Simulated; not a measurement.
# In: single points about a listed cell

Aim: see how energy, forces, stress and gap of In answer to moves of single atoms, random distortions, further strains and shifts. Nothing is relaxed unless a step says so.

Program: an electronic-structure code. Level of theory: DFT PBE, scalar-relativistic, plane waves, PAW. These are calculated values, not measurements.

2 further runs of the same task are left out: 1 for a known fault of the program, 1 that didn't finish.

## Step 1: The starting structure

The structure is trigonal, space group R-3m (No. 166). The conventional cell has a = 3.339 Å, b = 3.339 Å, c = 24.622 Å, α = 90.00°, β = 90.00°, γ = 120.00°. In (site symmetry -3m) is surrounded by 12 In at 3.34 to 3.35 Å. In (site symmetry 3m) is surrounded by 12 In at 3.34 to 3.35 Å.

Coordinates:

```
In
1.0
     1.66964    0.96397    8.20746
    -1.66964    0.96397    8.20746
     0.00000   -1.92793    8.20746
In
3
Direct
  0.00000 0.00000 0.00000
  0.77801 0.77801 0.77801
  0.22199 0.22199 0.22199
```

The structure comes from the Materials Project (structure only).

## Step 2: Reference: the cell as listed

Input file input.yaml:

```yaml
crystal:
  lattice:
    - [1.6696368166, 0.9639652655, 8.20746325]
    - [-1.6696368166, 0.9639652655, 8.20746325]
    - [0.0, -1.927930531, 8.20746325]
  atoms:
    - { symbol: In, position: [0.0, 0.0, 0.0] }
    - { symbol: In, position: [0.77801224, 0.77801224, 0.77801224] }
    - { symbol: In, position: [0.22198776, 0.22198776, 0.22198776] }
basis:
  ecutwfc: 420
kpoints:
  mp_grid: { grid: [15, 15, 15] }
hamiltonian:
  xc: pbe
scf:
  occupations: { method: gaussian, width: 0.1 }
output:
  forces: true
  stress: true
  eigenvalues: true
  populations: true
```

Launch:

```
> dft run input.yaml --threads 1 --pin off --max-ram 1331MiB --backend cpu --events-out ev --progress --plain --runs-dir out
```

Log, shortened:

```text
Warning: RAYON_NUM_THREADS=1 ignored (pool sized by the plan → 1); use --threads N
[...]
Pseudopotentials: kind: paw
Pseudopotential: In, paw, valence charge 13, recommended cutoff 420 eV (normal), In.paw
Functional definition: PBE
[...]
Crystal: 3 atoms, lattice volume = 79.258 Å³
Basis set: ecut = 420 eV, 1569 PW (Γ), FFT grids on a1−a3, a2−a3, a3, exchange–correlation on 48×48×120 points (8 copies of the dense FFT grid, shifted against one another)
Bands: 24, of which v1, the nominal top of the filled ones, is band 20 counted from 1 (19 counted from 0)
Symmetry: 12 space group operations
Space group: R-3m (ITA 166), of the structure as read, at distance tolerance 4.3e-5 Å
k-points: 344 of 3375
[...]
SCF iter   1: F=—  HF=-16793.515847 eV  |F-HF|=—  |Δ(HF+E_count)|=         —  Δρ=1.25e-3  dr2=1.30e-3  ethr=1.77e-3  ⟨swp⟩=5.6  Hψ=35690  notcnv=0
[...]
SCF iter   7: F=-16793.512914 eV  HF=-16793.512914 eV  |F-HF|=7.35e-10  |Δ(HF+E_count)|=   1.49e-7  Δρ=1.27e-6  dr2=1.28e-9  ethr=2.56e-10  ⟨swp⟩=5.8  Hψ=32813  notcnv=0
[...]
SCF converged after 7 iterations
Free energy (F): -16793.512914 eV
[...]
E sigma→0 (E₀):  -16793.509575 eV
Entropy (-TS):   -0.006677 eV (-2.226 meV/atom)
Fermi energy:    10.128434 eV
[...]
--- Forces (eV/Å), atoms counted from 1 ---
  atom   1  In    -0.00000000     0.00000000    -0.00000000
  atom   2  In     0.00000000    -0.00000000    -0.00122823
  atom   3  In     0.00000000     0.00000000     0.00122823
[...]
--- Stress (GPa, compression-positive) ---
        1.652356       0.000000      -0.000000
       -0.000000       1.652356      -0.000000
       -0.000000      -0.000000       1.580848
  P = ⅓ Tr σ = 1.6285 GPa (16.285 kbar)
--- Band table (eV; the first three rows and the last of 344) ---
  k-point 0: bands = ["-4.5515", "-4.5444", "-4.5070", "-4.4998", "-4.4998", "-4.4741", "-4.4741", "-4.4641", "-4.4641", "-4.3724", "-4.3724", "-4.2403", "-4.2403", "-4.2346", "-4.2346", "0.6444", "3.0881", "3.1138", "10.6174", "10.6374", "18.8797", "18.8797", "18.9590", "18.9590"]
[...]
--- Löwdin populations: 3 sites ---
  site symbol       q [e]
     0     In     12.9737
     1     In     12.9846
     2     In     12.9846
  spilling = 0.001465 (of n_electrons = 39.000000)
```

It took 71 s on 1 thread of an Arm CPU, shared host; peak memory 0.66 GiB.

Per atom:

```csv
atom,Löwdin electrons
In1,12.97
In2,12.98
In3,12.98
```

## Step 3: A random distortion, cell strained

The change: strain xx, yy, zz, yz, xz, xy = -0.7, +2.6, +3.1, -3.0, -2.8, +0.1 %; atoms moved by 0.10 Å root mean square, at most 0.11 Å.

Input file input.yaml:

```yaml
crystal:
  lattice:
    - [1.4295455821, 0.7439250124, 8.3895588963]
    - [-1.887321525, 0.7415875209, 8.4829583798]
    - [-0.2309122985, -2.2241842258, 8.523015512]
  atoms:
    - { symbol: In, position: [0.0177429123, -0.0165160352, 0.0035699766] }
    - { symbol: In, position: [0.7609353003, 0.7597134777, 0.8048176934] }
    - { symbol: In, position: [0.2213217874, 0.2568025575, 0.19161233] }
basis:
  ecutwfc: 420
kpoints:
  mp_grid: { grid: [12, 12, 12] }
hamiltonian:
  xc: pbe
scf:
  occupations: { method: gaussian, width: 0.1 }
output:
  forces: true
  stress: true
  eigenvalues: true
  populations: true
```

Launch:

```
> dft run input.yaml --threads 1 --pin off --max-ram 1331MiB --backend cpu --events-out ev --progress --plain --runs-dir out
```

Log, shortened:

```text
Warning: RAYON_NUM_THREADS=1 ignored (pool sized by the plan → 1); use --threads N
[...]
[... 3 set-up lines as earlier in the session ...]
[...]
Crystal: 3 atoms, lattice volume = 83.171 Å³
Basis set: ecut = 420 eV, 1629 PW (Γ), FFT grids on a1−a2, a2−a3, a1, exchange–correlation on 48×48×120 points (8 copies of the dense FFT grid, shifted against one another)
Bands: 24, of which v1, the nominal top of the filled ones, is band 20 counted from 1 (19 counted from 0)
Symmetry: 1 space group operations
Space group: P1 (ITA 1), of the structure as read, at distance tolerance 4.4e-5 Å
k-points: 868 of 1728 (time reversal used)
[...]
SCF iter   1: F=—  HF=-16793.501672 eV  |F-HF|=—  |Δ(HF+E_count)|=         —  Δρ=1.26e-3  dr2=2.23e-3  ethr=1.77e-3  ⟨swp⟩=5.6  Hψ=90084  notcnv=0
[...]
SCF iter   7: F=-16793.498785 eV  HF=-16793.498785 eV  |F-HF|=1.25e-9  |Δ(HF+E_count)|=   1.38e-7  Δρ=1.63e-6  dr2=3.01e-9  ethr=2.56e-10  ⟨swp⟩=5.7  Hψ=83157  notcnv=0
[...]
SCF converged after 7 iterations
Free energy (F): -16793.498785 eV
[...]
E sigma→0 (E₀):  -16793.495398 eV
Entropy (-TS):   -0.006776 eV (-2.259 meV/atom)
Fermi energy:    9.442309 eV
[...]
--- Forces (eV/Å), atoms counted from 1 ---
  atom   1  In    -0.03673529    -0.02493218    -0.14361001
  atom   2  In     0.03816709     0.05627103     0.22212949
  atom   3  In    -0.00143173    -0.03133871    -0.07851991
[...]
--- Stress (GPa, compression-positive) ---
        0.533411       0.121022       0.049339
        0.121022      -0.197282       0.247313
        0.049339       0.247313      -0.321228
  P = ⅓ Tr σ = 0.0050 GPa (0.050 kbar)
--- Band table (eV; the first three rows and the last of 868) ---
[... band rows left out ...]
[...]
--- Löwdin populations: 3 sites ---
  site symbol       q [e]
     0     In     12.9783
     1     In     12.9836
     2     In     12.9842
  spilling = 0.001381 (of n_electrons = 39.000000)
```

Run time: 4.8 min. Hardware: 1 thread of an Arm CPU, shared host; peak memory 1.2 GiB.

Site by site:

```csv
atom,Löwdin electrons
In1,12.98
In2,12.98
In3,12.98
```

## Step 4: A single atom displaced

Against the listed cell: atom 1 (In) moved by 0.09 Å.

Input file input.yaml:

```yaml
crystal:
  lattice:
    - [1.6696368166, 0.9639652655, 8.20746325]
    - [-1.6696368166, 0.9639652655, 8.20746325]
    - [0.0, -1.927930531, 8.20746325]
  atoms:
    - { symbol: In, position: [0.0036552098, 0.0036552098, 0.0036552098] }
    - { symbol: In, position: [0.77801224, 0.77801224, 0.77801224] }
    - { symbol: In, position: [0.22198776, 0.22198776, 0.22198776] }
basis:
  ecutwfc: 420
kpoints:
  mp_grid: { grid: [12, 12, 12] }
hamiltonian:
  xc: pbe
scf:
  occupations: { method: gaussian, width: 0.1 }
output:
  forces: true
  stress: true
  eigenvalues: true
```

Launch:

```
> dft run input.yaml --threads 1 --pin off --max-ram 1331MiB --backend cpu --events-out ev --progress --plain --runs-dir out
```

Log, shortened:

```text
Warning: RAYON_NUM_THREADS=1 ignored (pool sized by the plan → 1); use --threads N
[...]
[... 3 set-up lines as earlier in the session ...]
[...]
Crystal: 3 atoms, lattice volume = 79.258 Å³
Basis set: ecut = 420 eV, 1569 PW (Γ), FFT grids on a1−a3, a2−a3, a3, exchange–correlation on 48×48×120 points (8 copies of the dense FFT grid, shifted against one another)
Bands: 24, of which v1, the nominal top of the filled ones, is band 20 counted from 1 (19 counted from 0)
Symmetry: 6 space group operations
Space group: R3m (ITA 160), of the structure as read, at distance tolerance 4.3e-5 Å
k-points: 189 of 1728 (time reversal used)
[...]
SCF iter   1: F=—  HF=-16793.504424 eV  |F-HF|=—  |Δ(HF+E_count)|=         —  Δρ=1.26e-3  dr2=1.26e-3  ethr=1.77e-3  ⟨swp⟩=5.6  Hψ=19672  notcnv=0
[...]
SCF iter   7: F=-16793.501471 eV  HF=-16793.501471 eV  |F-HF|=3.75e-9  |Δ(HF+E_count)|=   1.02e-7  Δρ=2.63e-6  dr2=4.13e-9  ethr=2.56e-10  ⟨swp⟩=5.7  Hψ=15917  notcnv=0
[...]
SCF converged after 7 iterations
Free energy (F): -16793.501471 eV
[...]
E sigma→0 (E₀):  -16793.498758 eV
Entropy (-TS):   -0.005425 eV (-1.808 meV/atom)
Fermi energy:    10.131734 eV
[...]
--- Forces (eV/Å), atoms counted from 1 ---
  atom   1  In    -0.00000000     0.00000000    -0.18966481
  atom   2  In     0.00000000    -0.00000000     0.10100168
  atom   3  In     0.00000000     0.00000000     0.08866300
[...]
--- Stress (GPa, compression-positive) ---
        2.001122       0.000000      -0.000000
        0.000000       2.001122      -0.000000
       -0.000000      -0.000000       1.152289
  P = ⅓ Tr σ = 1.7182 GPa (17.182 kbar)
--- Band table (eV; the first three rows and the last of 189) ---
  k-point 0: bands = ["-4.5647", "-4.5354", "-4.5072", "-4.5029", "-4.5029", "-4.4841", "-4.4841", "-4.4624", "-4.4624", "-4.3734", "-4.3734", "-4.2454", "-4.2454", "-4.2291", "-4.2291", "0.6303", "2.9796", "3.2318", "10.5238", "10.7385", "18.8141", "18.8141", "19.0140", "19.0140"]
[...]
```

Run time: 47 s. Hardware: 1 thread of an Arm CPU, shared host; peak memory 0.51 GiB.

[end of part 1 of 2]
